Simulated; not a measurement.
# LaPtI5: from a guess to a relaxed structure

Where does this trial cell of LaPtI5 go when cell and atoms are let free?

Computed with an electronic-structure code (DFT PBE, scalar-relativistic, plane waves, PAW, unless a step's input says otherwise).

## (1) Starting point

It takes space group P4/mmm (No. 123, tetragonal). The conventional cell has a = 5.177 Å, b = 5.177 Å, c = 9.107 Å, α = 90.00°, β = 90.00°, γ = 90.00°. Around La (site symmetry 4/mmm) lie 12 I at 3.66 to 3.72 Å. Around Pt (site symmetry 4/mmm) lie 8 I at 3.20 Å. I (site symmetry 4/mmm) has 4 La at 3.66 Å and 8 I at 3.72 Å in its first shell of neighbours. Around I (site symmetry 2mm) lie 2 Pt at 3.20 Å and 2 La at 3.72 Å.

Structure file:

```xyz
7
Lattice="5.1772 0.0000 0.0000 0.0000 5.1772 0.0000 0.0000 0.0000 9.1066" Properties=species:S:1:pos:R:3 pbc="T T T"
La    2.5886    2.5886    0.0000
Pt    0.0000    0.0000    4.5533
I     0.0000    0.0000    0.0000
I     0.0000    2.5886    2.6661
I     2.5886    0.0000    2.6661
I     0.0000    2.5886    6.4405
I     2.5886    0.0000    6.4405
```

A structure generator made this guess: species swapped into a database cell of TlAsPd5 (P4/mmm, No. 123), with La on the Tl sites, Pt on the As sites and I on the Pd sites. Lengths come from tabulated atomic sizes and are only a guess.

## (2) Probe: one point on a coarse mesh

input.yaml reads:

```yaml
crystal:
  lattice:
    - [5.17720226, 0.0, 0.0]
    - [0.0, 5.17720226, 0.0]
    - [0.0, 0.0, 9.10656824]
  atoms:
    - { symbol: La, position: [0.5, 0.5, 0.0] }
    - { symbol: Pt, position: [0.0, 0.0, 0.5] }
    - { symbol: I, position: [0.0, 0.0, 0.0] }
    - { symbol: I, position: [0.0, 0.5, 0.29276302] }
    - { symbol: I, position: [0.5, 0.0, 0.29276302] }
    - { symbol: I, position: [0.0, 0.5, 0.70723698] }
    - { symbol: I, position: [0.5, 0.0, 0.70723698] }
basis:
  ecutwfc: 420
kpoints:
  mp_grid: { grid: [4, 4, 2] }
hamiltonian:
  xc: pbe
scf:
  occupations: { method: gaussian, width: 0.1 }
  lower_state_search: "off"
output:
  forces: true
  stress: true
  eigenvalues: true
```

On the command line:

```
$ dft run input.yaml --threads 1 --pin off --max-ram 2560MiB --backend cpu --events-out ev --progress --plain --runs-dir out
```

The program printed (excerpt; [...] marks lines left out):

```text
[...]
SCF converged after 10 iterations
Free energy (F): -56339.814523 eV
[...]
E sigma→0 (E₀):  -56339.792345 eV
Entropy (-TS):   -0.044357 eV (-6.337 meV/atom)
Fermi energy:    8.686815 eV
[...]
--- Forces (eV/Å), atoms counted from 1 ---
  atom   1  La     0.00000000    -0.00000000     0.00000000
  atom   2  Pt     0.00000000     0.00000000     0.00000000
  atom   3  I      0.00000000     0.00000000     0.00000000
  atom   4  I      0.00000000     0.00000000     0.11791425
  atom   5  I      0.00000000     0.00000000     0.11791425
  atom   6  I      0.00000000     0.00000000    -0.11791425
  atom   7  I      0.00000000     0.00000000    -0.11791425
[...]
--- Stress (GPa, compression-positive) ---
       -1.373257       0.000000       0.000000
        0.000000      -1.373257       0.000000
        0.000000       0.000000      -4.803836
  P = ⅓ Tr σ = -2.5168 GPa (-25.168 kbar)
--- Band table (eV; the first three rows and the last of 12) ---
[...]
```

It took 11 s on 1 thread of Intel Xeon at 2.70GHz, shared host; peak memory 0.59 GiB.

The probe gives pressure -2.5 GPa, largest force 0.12 eV/Å, gap on this mesh none (metal). The coarse relaxation is skipped.

(Continued in part 2 of 3.)
